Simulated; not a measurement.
**Ag: a test of stability by relaxation and further scans**

This session takes Ag and sets out to disturb the structure and relax it again and break the symmetry and see whether a relaxation comes back.

Computed with an electronic-structure code (DFT PBE, scalar-relativistic, plane waves, PAW, unless a step's input says otherwise).

3 further runs of the same task are left out: 1 that didn't finish, 2 set aside as unsound or not needed.

**Experimental background.**

“Polycyclic aromatic chains on metals and insulating layers by repetitive [3+2] cycloadditions”, 2020, pmc:7083871 quotes, for a bulk crystal of Ag: lattice constant a 4.085 Å.

How close the calculation comes is told below.

## 1. The system as given

Symmetry: Fm-3m, No. 225, cubic system. Conventional cell: a = 4.147 Å, b = 4.147 Å, c = 4.147 Å, α = 90.00°, β = 90.00°, γ = 90.00°. Ag (site symmetry m-3m) has 12 Ag at 2.93 Å as nearest neighbours.

As a file:

```
CELL_PARAMETERS angstrom
0.00000 2.07360 2.07360
2.07360 0.00000 2.07360
2.07360 2.07360 0.00000
ATOMIC_POSITIONS crystal
Ag 0.00000 0.00000 0.00000
```

This cell was relaxed beforehand with the same method: volume 17.83 Å³/atom, gap on the mesh none (metal).

## 2. The reference: the undisturbed cell on the scan's mesh

Input file input.yaml:

```yaml
crystal:
  lattice:
    - [0.0, 2.0735956994, 2.0735956994]
    - [2.0735956994, 0.0, 2.0735956994]
    - [2.0735956994, 2.0735956994, 0.0]
  atoms:
    - { symbol: Ag, position: [0.0, 0.0, 0.0] }
basis:
  ecutwfc: 420
kpoints:
  mp_grid: { grid: [14, 14, 14] }
hamiltonian:
  xc: pbe
scf:
  occupations: { method: gaussian, width: 0.15 }
output:
  forces: true
  stress: true
  eigenvalues: true
  write_density: true
  write_potential: true
  elf: true
  volumetric_format: npy
```

Run with:

```console
$ dft run input.yaml --threads 1 --pin off --max-ram 2560MiB --backend cpu --events-out ev --progress --plain --runs-dir out
```

Output (excerpt; [...] marks lines left out):

```text
Warning: RAYON_NUM_THREADS=1 ignored (pool sized by the plan → 1); use --threads N
[...]
Pseudopotentials: kind: paw
Pseudopotential: Ag, paw, valence charge 19, recommended cutoff 420 eV (normal), Ag.paw
Functional definition: PBE
[...]
Crystal: 1 atoms, lattice volume = 17.832 Å³
Basis set: ecut = 420 eV, 339 PW (Γ), exchange–correlation on 40×40×40 points (8 copies of the dense FFT grid, shifted against one another)
Bands: 14, of which v1, the nominal top of the filled ones, is band 10 counted from 1 (9 counted from 0)
Symmetry: 48 space group operations
Space group: Fm-3m (ITA 225), of the structure as read, at distance tolerance 2.6e-5 Å
k-points: 104 of 2744
[...]
SCF converged after 6 iterations
Free energy (F): -7590.554665 eV
[...]
E sigma→0 (E₀):  -7590.553022 eV
Entropy (-TS):   -0.003286 eV (-3.286 meV/atom)
Fermi energy:    16.305480 eV
[...]
--- Forces (eV/Å), atoms counted from 1 ---
  atom   1  Ag    -0.00000000    -0.00000000    -0.00000000
[...]
--- Stress (GPa, compression-positive) ---
        0.062724       0.000000      -0.000000
       -0.000000       0.062724       0.000000
       -0.000000      -0.000000       0.062724
  P = ⅓ Tr σ = 0.0627 GPa (0.627 kbar)
--- Band table (eV; the first three rows and the last of 104) ---
  k-point 0: bands = ["-75.4795", "-38.8848", "-38.8848", "-38.8848", "8.9119", "11.7422", "11.7422", "11.7422", "12.7014", "12.7014", "32.1626", "35.4876", "35.4876", "35.4876"]
[...]
```

It took 0.77 s on 1 thread of AMD EPYC 9R45 (Zen 5), shared host; peak memory 0.34 GiB.

Axes a, b and c in the maps are those of this run's conventional cell (a, b, c = 4.147, 4.147, 4.147 Å).

Density in a lattice plane of the grid's cell (edges 4.15 and 4.15 Å, at 0.000 of the third edge), which holds Ag.

Values in e/Å³, 12 rows by 12 columns:
```
13.70  8.85  2.52  0.45  0.16  0.11  0.10  0.11  0.16  0.45  2.52  8.86
 3.98  2.52  0.80  0.27  0.17  0.16  0.16  0.16  0.16  0.27  0.80  2.52
 0.59  0.45  0.27  0.21  0.27  0.45  0.59  0.45  0.27  0.21  0.27  0.45
 0.16  0.16  0.17  0.27  0.80  2.52  3.98  2.52  0.80  0.27  0.16  0.16
 0.10  0.11  0.16  0.45  2.52  8.85 13.70  8.86  2.52  0.45  0.16  0.11
 0.09  0.10  0.16  0.59  3.98 13.70 21.11 13.70  3.98  0.59  0.16  0.10
 0.10  0.11  0.16  0.45  2.52  8.86 13.70  8.85  2.52  0.45  0.16  0.11
 0.16  0.16  0.16  0.27  0.80  2.52  3.98  2.52  0.80  0.27  0.17  0.16
 0.59  0.45  0.27  0.21  0.27  0.45  0.59  0.45  0.27  0.21  0.27  0.45
 3.98  2.52  0.80  0.27  0.16  0.16  0.16  0.16  0.17  0.27  0.80  2.52
13.70  8.86  2.52  0.45  0.16  0.11  0.10  0.11  0.16  0.45  2.52  8.85
21.11 13.70  3.98  0.59  0.16  0.10  0.09  0.10  0.16  0.59  3.98 13.70
```
Columns run along the first of these edges and rows up along the second, over one cell in 12 and 12 even steps from the bottom left corner. Atoms in the plane (fractional): Ag at (0.00, 0.00), Ag at (0.50, 0.50).

ELF in the same plane.

Ten even steps from '0' (0.16) to '9' (0.87):
```
987542100000000000124578
766431000000000000013466
554321000000000000012345
332100000000000000000123
110000000001110000000001
000000000123332100000000
000000012345554321000000
000000013466766431000000
000000124578987542100000
000000134679997643100000
000000124578987542100000
000000013466766431000000
000000012345554321000000
000000000123332100000000
110000000001110000000001
332100000000000000000123
554321000000000000012345
766431000000000000013466
987542100000000000124578
997643100000000000134679
```
Columns run along the first of these edges and rows up along the second, over one cell in 24 and 20 even steps from the bottom left corner. Atoms in the plane (fractional): Ag at (0.00, 0.00), Ag at (0.50, 0.50).

Both are smooth fields of the valence electrons: close to the nuclei they are not physical.

Reference values: F = -7590.5547 eV; pressure 0.06 GPa; largest force 0.000 eV/Å; gap on the mesh none (metal).

## 3. A further run, with the input changed

Changes to input.yaml since step 2:

```diff
@@ -15,9 +15,9 @@
   occupations: { method: gaussian, width: 0.15 }
+  max_iter: 50
 output:
   forces: true
+  eigenvalues: true
   stress: true
-  eigenvalues: true
-  write_density: true
-  write_potential: true
-  elf: true
-  volumetric_format: npy
+magnetization:
+  spin_polarized: true
+  initial_magnetization: 7
```

Run with:

```console
$ dft run input.yaml --threads 1 --pin off --max-ram 2560MiB --backend cpu --events-out ev --progress --plain --runs-dir out
```

Output (excerpt; [...] marks lines left out):

```text
Warning: RAYON_NUM_THREADS=1 ignored (pool sized by the plan → 1); use --threads N
[...]
[... 3 set-up lines as earlier in the session ...]
[...]
Crystal: 1 atoms, lattice volume = 17.832 Å³
Basis set: ecut = 420 eV, 339 PW (Γ), exchange–correlation on 40×40×40 points (8 copies of the dense FFT grid, shifted against one another)
Bands: 17, of which v1, the nominal top of the filled ones, is band 10 counted from 1 (9 counted from 0)
[... 1 set-up line as earlier in the session ...]
[...]
WARN: the starting moments were not kept: the SCF closed with an absolute magnetisation of 8.7e-7 μB, where they sum to 7 μB in size (1 site). That is at most 0.1 of that sum. Measured as dr2_m measures the in/out step, that magnetisation stands 1.2e-13 eV from none, at or under the [...]
E sigma→0 (E₀):  -7590.553022 eV
Entropy (-TS):   -0.003286 eV (-3.286 meV/atom)
Fermi energy:    16.305484 eV
[...]
--- Forces (eV/Å), atoms counted from 1 ---
  atom   1  Ag    -0.00000000    -0.00000000    -0.00000000
[...]
--- Stress (GPa, compression-positive) ---
        0.062693      -0.000000       0.000000
       -0.000000       0.062693      -0.000000
        0.000000      -0.000000       0.062693
  P = ⅓ Tr σ = 0.0627 GPa (0.627 kbar)
--- Band table (eV; the first three rows and the last of 208) ---
  k-point 0 ↑: bands = ["-75.4795", "-38.8847", "-38.8847", "-38.8847", "8.9119", "11.7422", "11.7422", "11.7422", "12.7014", "12.7014", "32.1626", "35.4876", "35.4876", "35.4876", "40.3114", "40.9624", "40.9624"]
[...]
```

Wall time 1.8 s (1 thread of AMD EPYC 9R45 (Zen 5), shared host); peak memory 0.33 GiB.

## 4. Checking the result

The run converged and reported no error, with warnings (seeded moment not kept). Its log warns: «the starting moments were not kept: the SCF closed with an absolute magnetisation of 8.7e-7 μB, where they sum to 7 μB in size (1 site). That is at most 0.1 of that sum ...»

In the input, magnetization.spin_polarized is true; magnetization.initial_magnetization is 7. What could go wrong: unrealistic starting moment. The run ends with a total moment of 0.00 μB. No harm here: the energy lies within 1 meV an atom of the sound run's.

To undo it: delete magnetization.spin_polarized and magnetization.initial_magnetization (the default then holds).

| run | ending | energy change | pressure (GPa) | gap (eV) | force (eV/Å) | cycles | time |
| --- | --- | --- | --- | --- | --- | --- | --- |
| step 2 | converged | 0 | 0.1 | 0.00 | 0.00 | 6 | 0.77 s |
| altered | converged | 0.0 meV/atom | 0.1 | 0.00 | 0.00 | 14 | 1.8 s |

With the changed spin polarisation the energy stays within 0.5 meV/atom: no moment survives, so both runs end on the same non-magnetic state.

## 5. The disturbance

Cell sheared at random, sigma 0.01. Displacements in the unstrained cell, with the mean shift removed:

| atom | ux (Å) | uy (Å) | uz (Å) |
| --- | --- | --- | --- |
| Ag1 | 0.000 | 0.000 | 0.000 |

Strain (xx, yy, zz, yz, xz, xy; engineering shear): (-0.0009, 0.0038, -0.0029, 0.0088, 0.0097, 0.0078).

## 6. The disturbed cell, one point

Input file input.yaml:

```yaml
crystal:
  lattice:
    - [0.0180701281, 2.0905717613, 2.0766769173]
    - [2.0817341127, 0.0171558483, 2.0775911971]
    - [2.0797880724, 2.0895400007, 0.0191018886]
  atoms:
    - { symbol: Ag, position: [0.0, 0.0, 0.0] }
basis:
  ecutwfc: 420
kpoints:
  mp_grid: { grid: [14, 14, 14] }
hamiltonian:
  xc: pbe
scf:
  occupations: { method: gaussian, width: 0.15 }
output:
  forces: true
  stress: true
  eigenvalues: true
```

Run with:

```console
$ dft run input.yaml --threads 1 --pin off --max-ram 2560MiB --backend cpu --events-out ev --progress --plain --runs-dir out
```

Output (excerpt; [...] marks lines left out):

```text
Warning: RAYON_NUM_THREADS=1 ignored (pool sized by the plan → 1); use --threads N
[...]
[... 3 set-up lines as earlier in the session ...]
[...]
Crystal: 1 atoms, lattice volume = 17.831 Å³
Basis set: ecut = 420 eV, 333 PW (Γ), exchange–correlation on 40×40×40 points (8 copies of the dense FFT grid, shifted against one another)
[...]
--- Forces (eV/Å), atoms counted from 1 ---
  atom   1  Ag     0.00000000     0.00000000     0.00000000
[...]
--- Stress (GPa, compression-positive) ---
        0.127120      -0.323750      -0.418747
       -0.323750      -0.051209      -0.369043
       -0.418747      -0.369043       0.196168
  P = ⅓ Tr σ = 0.0907 GPa (0.907 kbar)
--- Band table (eV; the first three rows and the last of 1376) ---
  k-point 0: bands = ["-75.4784", "-38.8836", "-38.8835", "-38.8834", "8.9129", "11.6884", "11.7552", "11.7835", "12.6861", "12.7220", "32.1562", "35.2101", "35.5948", "35.6784"]
[...]
```

Run time: 6.2 s. Hardware: 1 thread of AMD EPYC 9R45 (Zen 5), shared host; peak memory 0.62 GiB.

## 7. A run with other settings

Changes to input.yaml since step 6:

```diff
@@ -8,3 +8,3 @@
 basis:
-  ecutwfc: 420
+  ecutwfc: "120 eV"
 kpoints:
@@ -15,5 +15,6 @@
   occupations: { method: gaussian, width: 0.15 }
+  max_iter: 80
 output:
   forces: true
+  eigenvalues: true
   stress: true
-  eigenvalues: true
```

Run with:

```console
$ dft run input.yaml --threads 1 --pin off --max-ram 2560MiB --backend cpu --events-out ev --progress --plain --runs-dir out
```

Output (excerpt; [...] marks lines left out):

```text
Warning: basis.ecutwfc = 120 eV is below the records' recommended 420 eV, and the density's cutoff is lower with it unless basis.ecutrho_ratio is high enough to keep the records' density cutoff: compare with a run at a higher cutoff
Warning: RAYON_NUM_THREADS=1 ignored (pool sized by the plan → 1); use --threads N
[...]
[... 3 set-up lines as earlier in the session ...]
[...]
Crystal: 1 atoms, lattice volume = 17.831 Å³
[...]
E sigma→0 (E₀):  -7425.411271 eV
Entropy (-TS):   -0.003989 eV (-3.989 meV/atom)
Fermi energy:    19.374828 eV
[...]
--- Forces (eV/Å), atoms counted from 1 ---
  atom   1  Ag     0.00000000     0.00000000     0.00000000
[...]
--- Stress (GPa, compression-positive) ---
       65.420169      -2.948595       4.182987
       -2.948595      69.961319      -1.073996
        4.182987      -1.073996      62.386430
  P = ⅓ Tr σ = 65.9226 GPa (659.226 kbar)
--- Band table (eV; the first three rows and the last of 1376) ---
  k-point 0: bands = ["-101.7321", "-59.7373", "-59.6303", "-59.3941", "5.3779", "5.5078", "5.6721", "8.5502", "8.7069", "10.1425", "35.0157", "38.4440", "38.8255", "38.8751"]
[...]
```

Run time: 2.9 s. Hardware: 1 thread of AMD EPYC 9R45 (Zen 5), shared host; peak memory 0.42 GiB.

## 8. Can this result be trusted?

The run converged and reported no error, with warnings (cutoff below recommended). It gives a pressure of 66 GPa, far from the sound run.

The suspect setting: basis.ecutwfc is 120 eV. The basis cutoff is far too low: the plane waves can't represent the orbitals near the cores. The potentials' recommended cutoff is 420 eV.

The way back: set basis.ecutwfc to 420.

| run | ending | energy change | pressure (GPa) | gap (eV) | force (eV/Å) | cycles | time |
| --- | --- | --- | --- | --- | --- | --- | --- |
| step 6 | converged | 0 | 0.1 | 0.00 | 0.00 | 6 | 6.2 s |
| altered | converged | +165.14 eV/atom | 65.9 | 0.00 | 0.00 | 7 | 2.9 s |

Changing the cutoff moves the energy by +165.14 eV/atom, and the pressure goes from 0.1 to 65.9 GPa. The lower cutoff gives the higher energy: the smaller basis describes the state less well. The log warns that the cutoff is under what these potentials recommend, so the shift is basis error. Cost: 7 SCF cycles against 6, 2.9 s against 6.2 s.

[end of part 1 of 4]
